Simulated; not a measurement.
**LaAgSb2 (database structure): how the settings move a single-point run**

How sensitive is a single-point run of LaAgSb2 (database structure) to its settings? A reference run comes first, then three runs with altered input.

The COD entry's cell or inner coordinates are ideal or old and differ from later refinements, so a difference from it is no clean test against experiment.

Program: an electronic-structure code. Level of theory: reference: DFT LDA, plane waves, PAW, scalar-relativistic, no spin polarisation. These are calculated values, not measurements.

1 further run of the same task is left out (set aside as unsound or not needed).

## Step 1: The system as given

Symmetry: P4/nmm, No. 129, tetragonal system. The conventional cell has a = 4.422 Å, b = 4.422 Å, c = 10.943 Å, α = 90.00°, β = 90.00°, γ = 90.00°. Ag (site symmetry -4m2) has 4 Ag at 3.13 Å and 4 La at 3.39 Å as nearest neighbours. La (site symmetry 4mm) is surrounded by 8 Sb at 3.27 to 3.65 Å and 4 Ag at 3.39 Å. Sb (site symmetry 4mm) has 4 Sb at 2.95 Å and 4 La at 3.27 Å as nearest neighbours. Sb (site symmetry -4m2) is surrounded by 8 Sb at 2.95 to 3.13 Å.

Structure file:

```xyz
8
Lattice="4.4222 0.0000 0.0000 0.0000 4.4222 0.0000 0.0000 0.0000 10.9433" Properties=species:S:1:pos:R:3 pbc="T T T"
Ag    3.3166    1.1055    0.0000
Ag    1.1055    3.3166    0.0000
La    1.1055    1.1055    8.3727
La    3.3166    3.3166    2.5706
Sb    1.1055    1.1055    3.5237
Sb    3.3166    3.3166    7.4196
Sb    3.3166    1.1055    5.4717
Sb    1.1055    3.3166    5.4717
```

## Step 2: Reference

The input, input.yaml:

```yaml
crystal:
  lattice:
    - [4.422164, 0.0, 0.0]
    - [0.0, 4.422164, 0.0]
    - [0.0, 0.0, 10.94331]
  atoms:
    - { symbol: Ag, position: [0.75, 0.25, 0.0] }
    - { symbol: Ag, position: [0.25, 0.75, 0.0] }
    - { symbol: La, position: [0.25, 0.25, 0.7651] }
    - { symbol: La, position: [0.75, 0.75, 0.2349] }
    - { symbol: Sb, position: [0.25, 0.25, 0.322] }
    - { symbol: Sb, position: [0.75, 0.75, 0.678] }
    - { symbol: Sb, position: [0.75, 0.25, 0.5] }
    - { symbol: Sb, position: [0.25, 0.75, 0.5] }
  symmetry: { tolerance: 0.0003 }
kpoints:
  mp_grid: { grid: [4, 4, 2], shift: [0, 0, 0] }
magnetization:
  spin_polarized: false
scf:
  occupations: { method: fermi_dirac }
hamiltonian:
  pseudopotentials: { kind: paw }
  xc: lda
basis:
  ecutwfc: 420
output:
  forces: true
  stress: true
  eigenvalues: true
  write_density: true
  write_potential: true
  elf: true
  volumetric_format: npy
```

Run with:

```
$ dft run input.yaml --threads 1 --pin off --max-ram 2560MiB --backend cpu --events-out ev --progress --plain --runs-dir out
```

Log, shortened:

```text
Warning: RAYON_NUM_THREADS=1 ignored (pool sized by the plan → 1); use --threads N
[...]
Pseudopotentials: kind: paw
Pseudopotential: Ag, paw, valence charge 19, recommended cutoff 420 eV (normal), Ag.paw
Pseudopotential: La, paw, valence charge 11, recommended cutoff 420 eV (normal), La.paw
Pseudopotential: Sb, paw, valence charge 15, recommended cutoff 420 eV (normal), Sb.paw
Functional definition: SPW92
[...]
Crystal: 8 atoms, lattice volume = 214.002 Å³
Basis set: ecut = 420 eV, 4221 PW (Γ)
Bands: 72, of which v1, the nominal top of the filled ones, is band 60 counted from 1 (59 counted from 0)
Symmetry: 16 space group operations
Space group: P4/nmm (ITA 129), of the structure as read, at distance tolerance 1.8e-3 Å
k-points: 12 of 32
[...]
SCF iter   1: F=—  HF=-52412.219634 eV  |F-HF|=—  |Δ(HF+E_count)|=         —  Δρ=8.19e-3  dr2=9.54e-2  ethr=1.77e-3  ⟨swp⟩=7.1  Hψ=3247  notcnv=0
[...]
SCF iter   8: F=-52412.192357 eV  HF=-52412.192357 eV  |F-HF|=2.37e-8  |Δ(HF+E_count)|=   1.06e-7  Δρ=3.32e-6  dr2=5.45e-8  ethr=8.33e-11  ⟨swp⟩=11.1  Hψ=7884  notcnv=0
[...]
SCF converged after 8 iterations
Free energy (F): -52412.192357 eV
[...]
E sigma→0 (E₀):  -52412.119426 eV
Entropy (-TS):   -0.145863 eV (-18.233 meV/atom)
Fermi energy:    12.136893 eV
[...]
--- Forces (eV/Å), atoms counted from 1 ---
  atom   1  Ag     0.00000000     0.00000000     0.00000000
  atom   2  Ag     0.00000000     0.00000000     0.00000000
  atom   3  La     0.00000000     0.00000000     0.32249080
  atom   4  La     0.00000000     0.00000000    -0.32249080
  atom   5  Sb     0.00000000     0.00000000    -3.73349935
  atom   6  Sb     0.00000000     0.00000000     3.73349935
  atom   7  Sb     0.00000000     0.00000000     0.00000000
  atom   8  Sb     0.00000000     0.00000000    -0.00000000
[...]
--- Stress (GPa, compression-positive) ---
        1.999094       0.000000       0.000000
        0.000000       1.999094       0.000000
        0.000000       0.000000       3.531002
  P = ⅓ Tr σ = 2.5097 GPa (25.097 kbar)
--- Band table (eV; the first three rows and the last of 12) ---
[...]
```

It took 27 s on 1 thread of Intel Xeon Platinum 8488C (Sapphire Rapids), shared host; peak memory 0.65 GiB.

## Step 3: Changed: mp_grid.grid [5, 5, 2], dr2_threshold 1.0e-08, mixing.algorithm anderson, mixing.beta 0.9, mixing.ndim 4

Edit input.yaml of step 2 so:

```diff
@@ -16,3 +16,3 @@
 kpoints:
-  mp_grid: { grid: [4, 4, 2], shift: [0, 0, 0] }
+  mp_grid: { grid: [5, 5, 2], shift: [0, 0, 0] }
 magnetization:
@@ -21,2 +21,4 @@
   occupations: { method: fermi_dirac }
+  convergence: { dr2_threshold: 1.0e-08 }
+  mixing: { algorithm: anderson, beta: 0.9, ndim: 4 }
 hamiltonian:
@@ -30,5 +32 @@
   eigenvalues: true
-  write_density: true
-  write_potential: true
-  elf: true
-  volumetric_format: npy
```

Run with:

```
$ dft run input.yaml --threads 1 --pin off --max-ram 2560MiB --backend cpu --events-out ev --progress --plain --runs-dir out
```

Log, shortened:

```text
Warning: output.stress: scf.convergence.dr2_threshold = 1e-8 eV is looser than the 8e-10 eV advised for a printed stress (1e-10 eV for each atom of the cell: 8). What an SCF threshold leaves in a stress goes as its square root, and in the free energy as the threshold itself, and one [...]
Warning: RAYON_NUM_THREADS=1 ignored (pool sized by the plan → 1); use --threads N
[...]
[... 5 set-up lines as earlier in the session ...]
[...]
Crystal: 8 atoms, lattice volume = 214.002 Å³
Basis set: ecut = 420 eV, 4221 PW (Γ)
Bands: 72, of which v1, the nominal top of the filled ones, is band 60 counted from 1 (59 counted from 0)
[... 2 set-up lines as earlier in the session ...]
k-points: 12 of 50
[...]
SCF converged after 10 iterations
Stability not checked: this state was not tested for a lower state beside it, because the mixer in use, unlike msr1, does not test its closes by its own steps (another_mixer; see scf.mixing.algorithm and scf.lower_state_search)
Free energy (F): -52412.129223 eV
[...]
E sigma→0 (E₀):  -52412.040294 eV
Entropy (-TS):   -0.177859 eV (-22.232 meV/atom)
Fermi energy:    12.133709 eV
[...]
--- Forces (eV/Å), atoms counted from 1 ---
  atom   1  Ag     0.00000000     0.00000000     0.00000000
  atom   2  Ag     0.00000000     0.00000000     0.00000000
  atom   3  La     0.00000000     0.00000000     0.28621040
  atom   4  La     0.00000000     0.00000000    -0.28621040
  atom   5  Sb     0.00000000     0.00000000    -3.49786514
  atom   6  Sb     0.00000000     0.00000000     3.49786514
  atom   7  Sb    -0.00000000     0.00000000    -0.00000000
  atom   8  Sb    -0.00000000     0.00000000     0.00000000
[...]
--- Stress (GPa, compression-positive) ---
        2.340843       0.000000       0.000000
        0.000000       2.340843       0.000000
        0.000000       0.000000       2.929699
  P = ⅓ Tr σ = 2.5371 GPa (25.371 kbar)
--- Band table (eV; the first three rows and the last of 12) ---
[...]
```

Wall time 21 s (1 thread of Intel Xeon Platinum 8488C (Sapphire Rapids), shared host); peak memory 0.63 GiB.

Changing the k-point mesh, convergence setting and mixing moves the energy by +7.9 meV/atom, and the largest force goes from 3.73 to 3.50 eV/Å. The energy is not variational in the mesh, so the sign tells nothing. Of the settings changed, the mesh is the one that moves energies this far.

## Step 4: Changing settings: symmetry.detect false, n_extra_bands 32, scf.algorithm direct_min, tolerance left out

Edit input.yaml of step 2 so:

```diff
@@ -14,3 +14,3 @@
     - { symbol: Sb, position: [0.25, 0.75, 0.5] }
-  symmetry: { tolerance: 0.0003 }
+  symmetry: { detect: false }
 kpoints:
@@ -21,2 +21,4 @@
   occupations: { method: fermi_dirac }
+  n_extra_bands: 32
+  algorithm: direct_min
 hamiltonian:
```

Run with:

```
$ dft run input.yaml --threads 1 --pin off --max-ram 2560MiB --backend cpu --events-out ev --progress --plain --runs-dir out
```

Log, shortened:

```text
Warning: RAYON_NUM_THREADS=1 ignored (pool sized by the plan → 1); use --threads N
scf.n_extra_bands = 32 over 60 filled bands (N_el = 120.0): the run solves 92 bands
[...]
[... 5 set-up lines as earlier in the session ...]
[...]
Crystal: 8 atoms, lattice volume = 214.002 Å³
Basis set: ecut = 420 eV, 4221 PW (Γ)
Bands: 92, of which v1, the nominal top of the filled ones, is band 60 counted from 1 (59 counted from 0)
Symmetry: 1 space group operations
k-points: 20 of 32 (time reversal used)
[...]
SCF iter   1: F=—  HF=-52412.219877 eV  |F-HF|=—  |Δ(HF+E_count)|=         —  Δρ=8.20e-3  dr2=9.57e-2  ethr=1.77e-3  ⟨swp⟩=6.8  Hψ=7924  notcnv=0
[...]
Free energy (F): -52412.192357 eV
[...]
E sigma→0 (E₀):  -52412.119426 eV
Entropy (-TS):   -0.145862 eV (-18.233 meV/atom)
Fermi energy:    12.136876 eV
[...]
--- Forces (eV/Å), atoms counted from 1 ---
  atom   1  Ag    -0.00000011     0.00000030     0.00000051
  atom   2  Ag     0.00000014     0.00000005     0.00000006
  atom   3  La    -0.00000001     0.00000008     0.32255332
  atom   4  La     0.00000015     0.00000008    -0.32254335
  atom   5  Sb    -0.00000005    -0.00000002    -3.73348698
  atom   6  Sb     0.00000002    -0.00000003     3.73348342
  atom   7  Sb     0.00000006     0.00000003     0.00000200
  atom   8  Sb     0.00000002    -0.00000010     0.00000190
[...]
--- Stress (GPa, compression-positive) ---
        1.998951       0.000000       0.000000
        0.000000       1.998952      -0.000000
        0.000000      -0.000000       3.530857
  P = ⅓ Tr σ = 2.5096 GPa (25.096 kbar)
--- Band table (eV; the first three rows and the last of 20) ---
[...]
```

It took 4.3 min on 1 thread of Intel Xeon Platinum 8488C (Sapphire Rapids), shared host; peak memory 1.2 GiB.

Same state: the changed use of symmetry, band count and solver leaves the energy within 0.5 meV/atom. Cost: 7 SCF cycles against 8, 4.3 min against 27 s.

## Step 5: Changed: chi_scale 0.1, preconditioner kerker, dispersion d3bjatm

Edit input.yaml of step 2 so:

```diff
@@ -21,2 +21,4 @@
   occupations: { method: fermi_dirac }
+  initial_density: { chi_scale: 0.1 }
+  mixing: { preconditioner: kerker }
 hamiltonian:
@@ -24,2 +26,3 @@
   xc: lda
+  dispersion: d3bjatm
 basis:
```

Run with:

```
$ dft run input.yaml --threads 1 --pin off --max-ram 2560MiB --backend cpu --events-out ev --progress --plain --runs-dir out
```

Log, shortened:

```text
Warning: the engine holds no damping parameters fitted to this dispersion correction and functional, so the run takes those fitted to pbe (hamiltonian.dispersion, under Limitations)
Warning: RAYON_NUM_THREADS=1 ignored (pool sized by the plan → 1); use --threads N
[...]
[... 5 set-up lines as earlier in the session ...]
[...]
Crystal: 8 atoms, lattice volume = 214.002 Å³
Basis set: ecut = 420 eV, 4221 PW (Γ)
Bands: 72, of which v1, the nominal top of the filled ones, is band 60 counted from 1 (59 counted from 0)
[... 2 set-up lines as earlier in the session ...]
k-points: 12 of 32
[...]
SCF iter  13: F=-52415.959040 eV  HF=-52415.959040 eV  |F-HF|=6.30e-8  |Δ(HF+E_count)|=   2.56e-8  Δρ=5.29e-6  dr2=6.84e-8  ethr=8.33e-11  ⟨swp⟩=15.1  Hψ=8215  notcnv=0
[...]
SCF converged after 13 iterations
Free energy (F): -52415.959040 eV
[...]
E sigma→0 (E₀):  -52415.886109 eV
Entropy (-TS):   -0.145863 eV (-18.233 meV/atom)
Fermi energy:    12.136858 eV
[...]
--- Forces (eV/Å), atoms counted from 1 ---
  atom   1  Ag     0.00000000     0.00000000    -0.00000000
  atom   2  Ag     0.00000000     0.00000000     0.00000000
  atom   3  La     0.00000000     0.00000000     0.29564797
  atom   4  La     0.00000000     0.00000000    -0.29564797
  atom   5  Sb     0.00000000     0.00000000    -3.69948805
  atom   6  Sb     0.00000000     0.00000000     3.69948805
  atom   7  Sb    -0.00000000     0.00000000     0.00000000
  atom   8  Sb    -0.00000000     0.00000000    -0.00000000
[...]
--- Stress (GPa, compression-positive) ---
       -0.712192       0.000000       0.000000
        0.000000      -0.712192       0.000000
        0.000000       0.000000       0.951784
  P = ⅓ Tr σ = -0.1575 GPa (-1.575 kbar)
--- Band table (eV; the first three rows and the last of 12) ---
[...]
```

Run time: 51 s. Hardware: 1 thread of Intel Xeon Platinum 8488C (Sapphire Rapids), shared host; peak memory 0.63 GiB.

The energy moves by -470.8 meV/atom, nearly all of it the dispersion term itself (-470.8 meV/atom); that offset belongs to the model and is no gain or loss of stability; the pressure goes from 2.5 to -0.2 GPa and the largest force goes from 3.73 to 3.70 eV/Å. The damping parameters are borrowed, as the log notes.

## Step 6: Side by side

| run | ending | energy change | pressure (GPa) | gap (eV) | force (eV/Å) | cycles | time |
| --- | --- | --- | --- | --- | --- | --- | --- |
| reference | converged | 0 | 2.5 | 0.00 | 3.73 | 8 | 27 s |
| 1: mp_grid.grid [5, 5, 2], dr2_threshold 1.0e-08, mixing.algorithm anderson, mixing.beta 0.9, mixing.ndim 4 | converged | +7.9 meV/atom | 2.5 | 0.00 | 3.50 | 10 | 21 s |
| 2: symmetry.detect false, n_extra_bands 32, scf.algorithm direct_min, tolerance left out | converged | 0.0 meV/atom | 2.5 | 0.00 | 3.73 | 7 | 4.3 min |
| 3: chi_scale 0.1, preconditioner kerker, dispersion d3bjatm | converged | -470.8 meV/atom (offset of the dispersion model) | -0.2 | 0.00 | 3.70 | 13 | 51 s |

Times don't compare one to one where runs were asked for different outputs or read a saved state (see the inputs); cycles may leave out searches for a lower state.

Residual by cycle in the longest SCF loop of each run; runs are numbered as in the table. The quantity is the density residual dr2, in eV.

```csv
cycle,reference,run 1,run 2,run 3
1,0.0954,0.125,0.0957,206
2,0.0228,0.034,0.0765,24.7
3,0.00766,0.00269,0.00208,14.1
4,0.00204,8.6e-4,1.8e-4,3.31
5,8.7e-5,1.9e-5,1.2e-6,3.82
6,5.4e-6,3.7e-6,3.8e-8,0.278
8,5.4e-8,1.3e-7,-,0.0104
9,-,1.7e-8,-,0.00335
10,-,5.3e-9,-,4.5e-4
11,-,-,-,1.0e-5
12,-,-,-,1.9e-7
13,-,-,-,6.8e-8
```

What this shows: Of the converged runs whose energies compare with the reference's, «mp_grid.grid [5, 5, 2], dr2_threshold 1.0e-08, mixing.algorithm anderson, mixing.beta 0.9, mixing.ndim 4» moves the energy most (+7.9 meV/atom). The pressure spans -0.2 to 2.5 GPa over the reference and the converged variants.

The reference has limits of its own: its mesh is coarse for a cell with so small a gap or none; the cell is far from equilibrium (forces up to 3.7 eV/Å), so its values aren't those of the relaxed material.
